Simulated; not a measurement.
# FeSb2 (Pnnm): the volume at zero pressure, part 3 of 4

Where does the pressure of FeSb2 (Pnnm) vanish?

DFT r²SCAN, scalar-relativistic, plane waves, PAW. The steps go on from the part before.

## (4) Next volume, run 3

input.yaml

```yaml
crystal:
  lattice:
    - [5.678613822, 0.0, 0.0]
    - [0.0, 6.4939064578, 0.0]
    - [0.0, 0.0, 3.3723962123]
  atoms:
    - { symbol: Fe, position: [0.0, 0.0, 0.0], spin: 1.64 }
    - { symbol: Fe, position: [0.5, 0.5, 0.5], spin: 1.64 }
    - { symbol: Sb, position: [0.1990735796, 0.6432982397, 0.0] }
    - { symbol: Sb, position: [0.8009264204, 0.3567017603, 0.0] }
    - { symbol: Sb, position: [0.6990735796, 0.8567017603, 0.5] }
    - { symbol: Sb, position: [0.3009264204, 0.1432982397, 0.5] }
basis:
  ecutwfc: 500
  ecutrho_ratio: 4
kpoints:
  mp_grid: { grid: [8, 6, 12] }
hamiltonian:
  xc: r2scan
scf:
  occupations: { method: gaussian, width: 0.05 }
output:
  forces: true
  stress: true
  eigenvalues: true
  populations: true
magnetization:
  spin_polarized: true
relax:
  f_tol: 0.01
  max_steps: 40
  cell: { stress_tol: 0.1, fix: [volume] }
```

On the command line:

```sh
dft run input.yaml --threads 4 --pin off --max-ram 10240MiB --backend cpu --events-out ev --progress --plain --runs-dir out
```

Log:

```text
Warning: RAYON_NUM_THREADS=4 ignored (pool sized by the plan → 4); use --threads N
Engine: dft, x86_64-unknown-linux-gnu
Pseudopotentials: kind: paw
Pseudopotential: Fe, paw, valence charge 16, recommended cutoff 500 eV (meta_gga), Fe.paw
Pseudopotential: Sb, paw, valence charge 15, recommended cutoff 500 eV (meta_gga), Sb.paw
Functional definition: r2SCAN
  parameter k0 = 0.174
  parameter k1 = 0.065
  parameter a1 = 4.9479
  exchange = r2scan_x(k0 = k0, k1 = k1, a1 = a1)
  correlation = r2scan_c
Crystal: 6 atoms, lattice volume = 124.362 Å³
Basis set: ecut = 500 eV, 3127 PW (Γ), exchange–correlation on 180×192×100 points (64 copies of the dense FFT grid, shifted against one another)
Bands: 58, of which v1, the nominal top of the filled ones, is band 46 counted from 1 (45 counted from 0)
Symmetry: 8 space group operations
Space group: Pnnm (ITA 58), of the structure as read, at distance tolerance 5.0e-5 Å
Magnetic group: BNS 58.393 (UNI 491), of the structure as read, at distance tolerance 5.0e-5 Å
k-points: 140 of 576
Non-local potential: Fe, projectors of the file, l = 0: 3, l = 1: 2, l = 2: 3, l = 3: 1
Non-local potential: Sb, projectors of the file, l = 0: 2, l = 1: 2, l = 2: 2, l = 3: 2
PAW form: soft (Blöchl's): semilocal exchange-correlation on the pseudo side does not see the compensation charge
PAW frozen core: Fe, regenerated for the run's functional (the file was generated under x = pbe(κ = 0.804, μ = 0.2195149727645171), c = pbe(β = 0.06672455060314922))
PAW frozen core: Sb, regenerated for the run's functional (the file was generated under x = pbe(κ = 0.804, μ = 0.2195149727645171), c = pbe(β = 0.06672455060314922))
PAW one-centre angular grid: Fe, 590 points (default); XC on 160 Gauss nodes
PAW one-centre angular grid: Sb, 590 points (default); XC on 160 Gauss nodes
Initial density: superposition of atomic densities (chi_scale 0.1, normalization cell)
Starting moments: Σ|m| = 3.28 μB on 2 of 6 sites
Initial wavefunctions: pseudopotential atomic-orbital guess
Functional: x = r2scan, c = r2scan; τ floored in thin density (d = 2e-4 eV/Å³)
iter 1 solved again at ethr=2.64e-3 eV; its pass at ethr=3.10e-3 eV (dr2=2.43e0 eV) is discarded
SCF iter   1: F=—  HF=-34965.277960 eV  |F-HF|=—  |Δ(HF+E_count)|=         —  Δρ=2.27e-2 (↑2.14e-2 ↓2.27e-2)  dr2=2.78e0  dr2_τ=2.20e-2  dr2_m=1.83e-1  M=2.581 μB ∫|m|=3.804 μB  β_m=1.00  ethr=2.64e-3  ⟨swp⟩=2.9  Hψ=90514  notcnv=0
Mixer restart at iter 1: flushing history
preconditioner: auto → Kerker (q_TF=auto, 2.595 Å⁻¹)  [metal: Δε(μ)=0.005 eV  Ē_g=8.020 eV  σ=0.050 eV  W_gap=0.05  n_scr=38 (ndim 8)  ℏωp=20.0 eV  f_vac=0.000  D(μ)=6.21/eV (n_scr^D=60)]
spin=Collinear: Kerker preconditioning applied to the charge; magnetization (m = ρ↑ − ρ↓) channel mixes plain (no charge-response kernel on spin).
SCF iter   2: F=—  HF=-34965.996986 eV  |F-HF|=—  |Δ(HF+E_count)|=   7.19e-1  Δρ=1.65e-2 (↑1.57e-2 ↓1.65e-2)  dr2=2.33e0  dr2_τ=3.03e-3  dr2_m=1.52e-2  M=2.518 μB ∫|m|=3.945 μB  β_m=1.00  ethr=2.64e-3  ⟨swp⟩=2.7  Hψ=25570  notcnv=0  defer=925  κ⁻¹=1.0e0(r=1)
SCF iter   3: F=—  HF=-34967.293016 eV  |F-HF|=—  |Δ(HF+E_count)|=    1.30e0  Δρ=1.44e-2 (↑1.16e-2 ↓1.44e-2)  dr2=1.75e0  dr2_τ=1.95e-3  dr2_m=9.51e-3  M=2.434 μB ∫|m|=3.915 μB  β_m=1.00  ethr=2.53e-3  ⟨swp⟩=2.0  Hψ=20803  notcnv=0  defer=1225  κ⁻¹=1.5e-1(r=2)
SCF iter   4: F=—  HF=-34966.534434 eV  |F-HF|=—  |Δ(HF+E_count)|=   7.59e-1  Δρ=1.06e-2 (↑8.41e-3 ↓1.06e-2)  dr2=1.54e-1  dr2_τ=3.53e-3  dr2_m=3.80e-2  M=2.357 μB ∫|m|=3.700 μB  β_m=1.00  ethr=1.91e-3  ⟨swp⟩=3.4  Hψ=33361  notcnv=0  defer=1223  κ⁻¹=1.2e-2(r=3)
SCF iter   5: F=—  HF=-34966.974707 eV  |F-HF|=—  |Δ(HF+E_count)|=         —  Δρ=7.77e-3 (↑7.77e-3 ↓5.02e-3)  dr2=8.89e-2  dr2_τ=2.21e-3  dr2_m=7.63e-3  M=2.339 μB ∫|m|=3.624 μB  β_m=1.00  ethr=1.67e-4  ⟨swp⟩=2.5  Hψ=34179  notcnv=0  defer=1228
Mixer restart at iter 5: flushing history
SCF iter   6: F=—  HF=-34967.298791 eV  |F-HF|=—  |Δ(HF+E_count)|=   3.24e-1  Δρ=4.91e-3 (↑4.54e-3 ↓4.91e-3)  dr2=6.14e-2  dr2_τ=1.24e-3  dr2_m=1.43e-4  M=2.345 μB ∫|m|=3.621 μB  β_m=1.00  ethr=9.66e-5  ⟨swp⟩=2.1  Hψ=21307  notcnv=0  defer=1228  κ⁻¹=1.0e0(r=1)
SCF iter   7: F=—  HF=-34967.606070 eV  |F-HF|=—  |Δ(HF+E_count)|=   3.07e-1  Δρ=4.25e-3 (↑2.92e-3 ↓4.25e-3)  dr2=5.18e-2  dr2_τ=5.50e-4  dr2_m=7.20e-4  M=2.358 μB ∫|m|=3.662 μB  β_m=1.00  ethr=6.68e-5  ⟨swp⟩=2.2  Hψ=31050  notcnv=0  defer=1228  κ⁻¹=8.6e-2(r=2)
SCF iter   8: F=—  HF=-34967.683066 eV  |F-HF|=—  |Δ(HF+E_count)|=   7.70e-2  Δρ=3.50e-3 (↑2.59e-3 ↓3.50e-3)  dr2=4.33e-2  dr2_τ=3.60e-4  dr2_m=3.21e-4  M=2.365 μB ∫|m|=3.690 μB  β_m=1.00  ethr=5.63e-5  ⟨swp⟩=2.0  Hψ=19212  notcnv=0  defer=1228  κ⁻¹=1.8e-2(r=3)
SCF iter   9: F=—  HF=-34967.792996 eV  |F-HF|=—  |Δ(HF+E_count)|=   1.10e-1  Δρ=7.20e-4 (↑7.10e-4 ↓7.20e-4)  dr2=1.84e-3  dr2_τ=1.49e-5  dr2_m=2.52e-5  M=2.400 μB ∫|m|=3.779 μB  β_m=1.00  ethr=4.71e-5  ⟨swp⟩=2.1  Hψ=29555  notcnv=0  defer=1236  κ⁻¹=5.7e-4(r=4)
SCF iter  10: F=—  HF=-34967.794963 eV  |F-HF|=—  |Δ(HF+E_count)|=   1.97e-3  Δρ=5.42e-4 (↑4.89e-4 ↓5.42e-4)  dr2=9.83e-4  dr2_τ=6.45e-6  dr2_m=5.10e-6  M=2.401 μB ∫|m|=3.771 μB  β_m=1.00  ethr=2.00e-6  ⟨swp⟩=2.0  Hψ=22672  notcnv=0  defer=1233  κ⁻¹=5.3e-4(r=5)
SCF iter  11: F=—  HF=-34967.798742 eV  |F-HF|=—  |Δ(HF+E_count)|=   3.78e-3  Δρ=2.58e-4 (↑2.58e-4 ↓2.25e-4)  dr2=8.12e-5  dr2_τ=1.39e-6  dr2_m=4.27e-5  M=2.408 μB ∫|m|=3.773 μB  β_m=1.00  ethr=1.07e-6  ⟨swp⟩=2.0  Hψ=29874  notcnv=0  defer=1234  κ⁻¹=4.9e-4(r=6)
SCF iter  12: F=—  HF=-34967.798673 eV  |F-HF|=—  |Δ(HF+E_count)|=   6.85e-5  Δρ=1.19e-4 (↑1.19e-4 ↓9.88e-5)  dr2=4.17e-5  dr2_τ=4.34e-7  dr2_m=1.83e-6  M=2.411 μB ∫|m|=3.784 μB  β_m=1.00  ethr=8.83e-8  ⟨swp⟩=2.0  Hψ=29168  notcnv=0  defer=1235  κ⁻¹=1.2e-4(r=7)
SCF iter  13: F=—  HF=-34967.798769 eV  |F-HF|=—  |Δ(HF+E_count)|=   9.56e-5  Δρ=9.00e-5 (↑9.00e-5 ↓5.34e-5)  dr2=1.54e-5  dr2_τ=1.07e-7  dr2_m=7.31e-7  M=2.411 μB ∫|m|=3.788 μB  β_m=1.00  ethr=4.54e-8  ⟨swp⟩=2.0  Hψ=29151  notcnv=0  defer=1235  κ⁻¹=1.4e-5(r=8)
SCF iter  14: F=—  HF=-34967.798818 eV  |F-HF|=—  |Δ(HF+E_count)|=   4.93e-5  Δρ=4.05e-5 (↑2.98e-5 ↓4.05e-5)  dr2=5.03e-6  dr2_τ=4.31e-8  dr2_m=2.25e-7  M=2.411 μB ∫|m|=3.787 μB  β_m=1.00  ethr=1.67e-8  ⟨swp⟩=2.0  Hψ=29130  notcnv=0  defer=1235  κ⁻¹=1.2e-5(r=8)
SCF iter  15: F=—  HF=-34967.798845 eV  |F-HF|=—  |Δ(HF+E_count)|=   2.67e-5  Δρ=1.94e-5 (↑1.94e-5 ↓1.85e-5)  dr2=1.17e-6  dr2_τ=6.10e-9  dr2_m=1.97e-8  M=2.411 μB ∫|m|=3.786 μB  β_m=1.00  ethr=5.47e-9  ⟨swp⟩=2.0  Hψ=29158  notcnv=0  defer=1235  κ⁻¹=3.3e-6(r=8)
SCF iter  16: F=—  HF=-34967.798850 eV  |F-HF|=—  |Δ(HF+E_count)|=   4.78e-6  Δρ=1.35e-5 (↑1.23e-5 ↓1.35e-5)  dr2=3.91e-7  dr2_τ=3.20e-9  dr2_m=6.54e-9  M=2.411 μB ∫|m|=3.785 μB  β_m=1.00  ethr=1.27e-9  ⟨swp⟩=2.0  Hψ=28886  notcnv=0  defer=1235  κ⁻¹=1.4e-6(r=8)
SCF iter  17: F=—  HF=-34967.798851 eV  |F-HF|=—  |Δ(HF+E_count)|=   1.22e-6  Δρ=7.63e-6 (↑6.40e-6 ↓7.63e-6)  dr2=1.36e-7  dr2_τ=1.71e-9  dr2_m=1.78e-9  M=2.411 μB ∫|m|=3.785 μB  β_m=1.00  ethr=4.25e-10  ⟨swp⟩=2.0  Hψ=29158  notcnv=0  defer=1234  κ⁻¹=9.8e-6(r=8)
SCF iter  18: F=—  HF=-34967.798851 eV  |F-HF|=—  |Δ(HF+E_count)|=   2.21e-7  Δρ=5.79e-6 (↑5.79e-6 ↓4.85e-6)  dr2=1.23e-7  dr2_τ=5.36e-10  dr2_m=2.36e-9  M=2.411 μB ∫|m|=3.785 μB  β_m=1.00  ethr=1.48e-10  ⟨swp⟩=2.0  Hψ=29158  notcnv=0  defer=1234  κ⁻¹=4.2e-6(r=8)
SCF iter  19: F=—  HF=-34967.798851 eV  |F-HF|=—  |Δ(HF+E_count)|=   2.53e-7  Δρ=1.18e-6 (↑1.18e-6 ↓1.02e-6)  dr2=3.56e-9  dr2_τ=2.37e-11  dr2_m=7.66e-11  M=2.411 μB ∫|m|=3.785 μB  β_m=1.00  ethr=1.34e-10  ⟨swp⟩=2.0  Hψ=29128  notcnv=0  defer=1234  κ⁻¹=7.3e-6(r=8)
SCF iter  20: F=-34967.798851 eV  HF=-34967.798851 eV  |F-HF|=2.39e-8  |Δ(HF+E_count)|=   2.26e-8  Δρ=3.28e-6 (↑2.68e-6 ↓3.28e-6)  dr2=4.40e-8  dr2_τ=9.83e-11  dr2_m=1.62e-10  M=2.411 μB ∫|m|=3.785 μB  ethr=3.87e-12  ⟨swp⟩=8.7  Hψ=68268  notcnv=0
SCF 1 converged in 20 iterations: F = -34967.798851 eV  dr2 = 4.40e-8
relax step   1: F+E_penalty+E_count = -34967.79885090 eV  Δ(F+E_penalty+E_count) = +0.000e0 eV  max|allowed force component| = 2.135e-2 eV/Å  Δτ_max = 0.0000 Å  P = +0.441 GPa  Ω = 124.362 Å³  fix = [volume]  reactions: volume +0.441 GPa  (20 SCF iters, dr2 threshold 1.00e-7 eV, accepted)
[... 20 lines left out ...]
relax step   2: F+E_penalty+E_count = -34967.79920087 eV  Δ(F+E_penalty+E_count) = -3.500e-4 eV  max|allowed force component| = 3.328e-2 eV/Å  Δτ_max = 0.0058 Å  P = +0.668 GPa  Ω = 124.362 Å³  energy of the carried Pulay correction = -4.655e-17 eV  fix = [volume]  reactions: volume +0.668 GPa  (12 SCF iters, dr2 threshold 1.00e-7 eV, accepted)
[... 12 lines left out ...]
relax step   3: F+E_penalty+E_count = -34967.79952933 eV  Δ(F+E_penalty+E_count) = -3.285e-4 eV  max|allowed force component| = 1.906e-3 eV/Å  Δτ_max = 0.0036 Å  P = +0.601 GPa  Ω = 124.362 Å³  energy of the carried Pulay correction = -1.995e-17 eV  fix = [volume]  reactions: volume +0.601 GPa  (9 SCF iters, dr2 threshold 6.92e-8 eV, accepted)
[... 16 lines left out ...]
relax step   4: F+E_penalty+E_count = -34967.79952737 eV  Δ(F+E_penalty+E_count) = +1.961e-6 eV  max|allowed force component| = 1.925e-3 eV/Å  Δτ_max = 0.0000 Å  P = +0.601 GPa  Ω = 124.362 Å³  fix = [volume]  reactions: volume +0.601 GPa  stress off target by 4.08e-2 GPa on what of the cell is left free  SCF on the basis re-selected at this cell (its energy is not comparable with the rows above)  (11 SCF iters)
basis re-selected at this cell: Δ(F+E_penalty+E_count) = +1.961e-6 eV, ΔP = -0.000 GPa vs the last step (what re-selecting the basis moved, of the pressure what is left beyond the Pulay correction that the steps carried, after the strain that the cell walked since its last selection, with what the two solves' SCF thresholds leave and, on support functions, any second-order correction that the steps lacked; it is no measure of the basis error at this ecutwfc). This SCF's stress stands 4.08e-2 GPa from its target on what of the cell is left free (relax.cell.stress_tol is 1.00e-1 GPa) and its largest allowed force component is 1.92e-3 eV/Å (relax.f_tol is 1.00e-2 eV/Å): within both
an SCF from antiferromagnetic starting moments (-1.64, 1.64, 0.00, 0.00, 0.00, 0.00 Bohr magnetons, atom by atom) was not made, so that it is not known whether that order lies lower: the deck asks for what bars it, or types moments that do (magnetization.spin_polarized, in the input reference, names some of the keys), or the run goes by scf.lower_state_search: light, the default, which as a rule tries one only behind a close that has lost an order of both signs, or on which an open d or half-filled 4f shell of a PAW file has lost a moment that was set nearer to Hund's than to what is left; or, under a Hubbard U, one that names an f shell that the input leaves bare beside given moments, or a larger moment for a shell of low spin that is given one. standard, with a start from the atoms, tries one behind each close (in a relaxation, ahead of its steps or at their end). To set out from that order, type those moments (crystal.atoms[].spin; where shells were raised to Hund's moment, beside crystal.symmetry.detect: false) under scf.lower_state_search: light. The bands of the close that named these starting moments, or of the one ahead of a search that led to it (under cold or Methfessel-Paxton smearing those of the Gaussian ahead of it) read a cost of +49.30 meV for the turn to them, carried on from a small turn (+49.30 by the pairs of d shells alone)
SCF converged after 11 iterations
Stability not checked: this state was not tested for a lower state beside it, because the mixer in use, unlike msr1, does not test its closes by its own steps (another_mixer; see scf.mixing.algorithm and scf.lower_state_search)
Magnetization: 2.4454 μB (47.2227 up, 44.7773 down)
Absolute magnetization: 3.8086 μB (∫|ρ↑−ρ↓|, with the PAW one-centre terms)
Spin contamination: 0.3005 ħ² per cell (⟨S²⟩ above its minimum at these occupations)
Per-site moments (μB) at R_I (Å): [(1.5216594437994049, 1.0612047253281167), (1.5216594437994053, 1.061204725328117), (-0.060305894070758356, 1.061204725328117), (-0.060305894070758446, 1.0612047253281172), (-0.06030589407075832, 1.0612047253281167), (-0.060305894070758405, 1.0612047253281172)]
Free energy (F): -34967.799527 eV
Harris-Foulkes:  -34967.799527 eV  (|F-HF|=1.02e-10)
Internal energy: -34967.796072 eV  (E = F + TS)
E sigma→0 (E₀):  -34967.797800 eV
Entropy (-TS):   -0.003455 eV (-0.576 meV/atom)
Fermi energy:    13.276107 eV
--- Per-component energies (eV) ---
  E_band       = -1135.531039
  E_kinetic    = 1536.087017
  E_local      = -11217.494706  (includes V_loc(G=0)·N_el)
  E_nonlocal   = 1900.299125
  E_hartree    = 5011.771002
  E_xc         = -737.826710
  E_vxc        = -749.884921  (∫ρ·V_xc dr)
  E_paw        = -21170.899397  (= ΣΔE_a)
  E_vpaw       = -2679.819319  (= ΣTr[D̂ρ^β])
  E_aug_tail   = 0.000534  (compensation charges beyond the density's cutoff)
  E_vtau       = 51.738140  (kinetic-family band-sum trace: ∫τ·v_τ [+ j·A + Jᵃ·Aᵃ] dr)
  E_ewald      = -10291.178134
  E_core_change = 1.445198  (= ΣΔE_core)
  E_smearing   = -0.003455  (= −TS)
  E_closure    = 0.000000  (closes the sum)
  Σ components = -34967.799527   (vs F -34967.799527, Δ=0.00e0)
--- Forces (eV/Å), atoms counted from 1 ---
  atom   1  Fe     0.00000000    -0.00000000     0.00000000
  atom   2  Fe     0.00000000     0.00000000     0.00000000
  atom   3  Sb     0.00030171     0.00192476    -0.00000000
  atom   4  Sb    -0.00030171    -0.00192476     0.00000000
  atom   5  Sb     0.00030171    -0.00192476    -0.00000000
  atom   6  Sb    -0.00030171     0.00192476     0.00000000
  max |Σ_I F_I| component: 3.47e-18 eV/Å
--- Stress (GPa, compression-positive) ---
        0.615061       0.000000      -0.000000
        0.000000       0.560404      -0.000000
       -0.000000      -0.000000       0.628007
  P = ⅓ Tr σ = 0.6012 GPa (6.012 kbar)
--- Band table (eV; the first three rows and the last of 280) ---
  k-point 0 ↑: bands = ["-77.8614", "-77.8614", "-42.7588", "-42.7588", "-42.5631", "-42.5630", "-42.4746", "-42.4746", "-16.5639", "-16.5536", "-16.4848", "-16.4590", "-16.4517", "-16.4462", "-16.4350", "-16.4213", "-16.4100", "-16.3961", "-16.3930", "-16.3880", "-16.3822", "-16.3814", "-16.3685", "-16.3653", "-16.3591", "-16.3445", "-16.3411", "-16.3178", "0.2197", "3.1764", "3.5140", "4.1388", "7.0132", "8.2338", "9.4813", "9.6778", "10.1969", "10.4543", "10.5217", "10.9723", "11.0138", "11.1619", "11.2824", "11.5621", "11.6796", "11.7026", "13.4876", "13.8998", "16.9733", "17.0510", "17.3221", "18.1941", "18.2267", "18.6752", "19.2775", "19.3599", "21.7517", "22.0538"]
[... 3 lines left out ...]
--- Relaxed structure (3 steps of the walk, 3 accepted, 1 SCFs on fresh bases) ---
  F+E_penalty+E_count = -34967.79952737 eV   max|allowed force component| = 1.925e-3 eV/Å   (the final SCF, on the basis selected at the relaxed cell)
  cell:  # Å, volume = 124.3618 Å³
    - [5.66183881950614, -1.095528902363396e-33, 5.0394329508716225e-33]
    - [-1.2528166973077542e-33, 6.491144025936324, 5.011266789231017e-34]
    - [2.992801611163914e-33, 2.6024361836207945e-34, 3.3838274518225644]
  atoms:
    - { symbol: Fe, position: [-7.955302462233461e-21, -3.3391370187762444e-20, -2.6174797847239393e-35] }
    - { symbol: Fe, position: [0.5, 0.5000000000000001, 0.5000000000000001] }
    - { symbol: Sb, position: [0.1995552461668222, 0.6430442113574042, 1.6299760477599074e-34] }
    - { symbol: Sb, position: [0.8004447538331779, 0.3569557886425959, -1.796542943151434e-34] }
    - { symbol: Sb, position: [0.6995552461668222, 0.8569557886425961, 0.5000000000000001] }
    - { symbol: Sb, position: [0.3004447538331778, 0.1430442113574041, 0.5000000000000001] }
--- Löwdin populations: 6 sites ---
  site symbol       q [e]    m [muB]
     0     Fe     15.6929     1.5558
     1     Fe     15.6929     1.5558
     2     Sb     15.0209    -0.1497
     3     Sb     15.0209    -0.1497
     4     Sb     15.0209    -0.1497
     5     Sb     15.0209    -0.1497
  spilling = 0.005766 (of n_electrons = 92.000000)
```

It took 4.5 min on 4 threads of Intel Xeon Platinum 8488C (Sapphire Rapids), shared host; peak memory 2.1 GiB.

How the relaxation went:

```csv
step,energy from step 1 (meV/atom),largest force component (eV/Å),pressure (GPa),volume (Å³/atom)
1,0.0,0.021,0.44,20.727
2,-0.1,0.033,0.67,20.727
3,-0.1,0.002,0.60,20.727
4,-0.1,0.002,0.60,20.727
```

Step 1 is the start. Step 4 repeats the geometry before it on a plane-wave basis chosen anew for the final cell, which leaves the energy as it was.

In short: volume 20.727 Å³/atom, pressure 0.60 GPa, no gap, moments in the atoms' spheres Fe 1.52; Sb -0.06 μB.

[end of part 3 of 4]
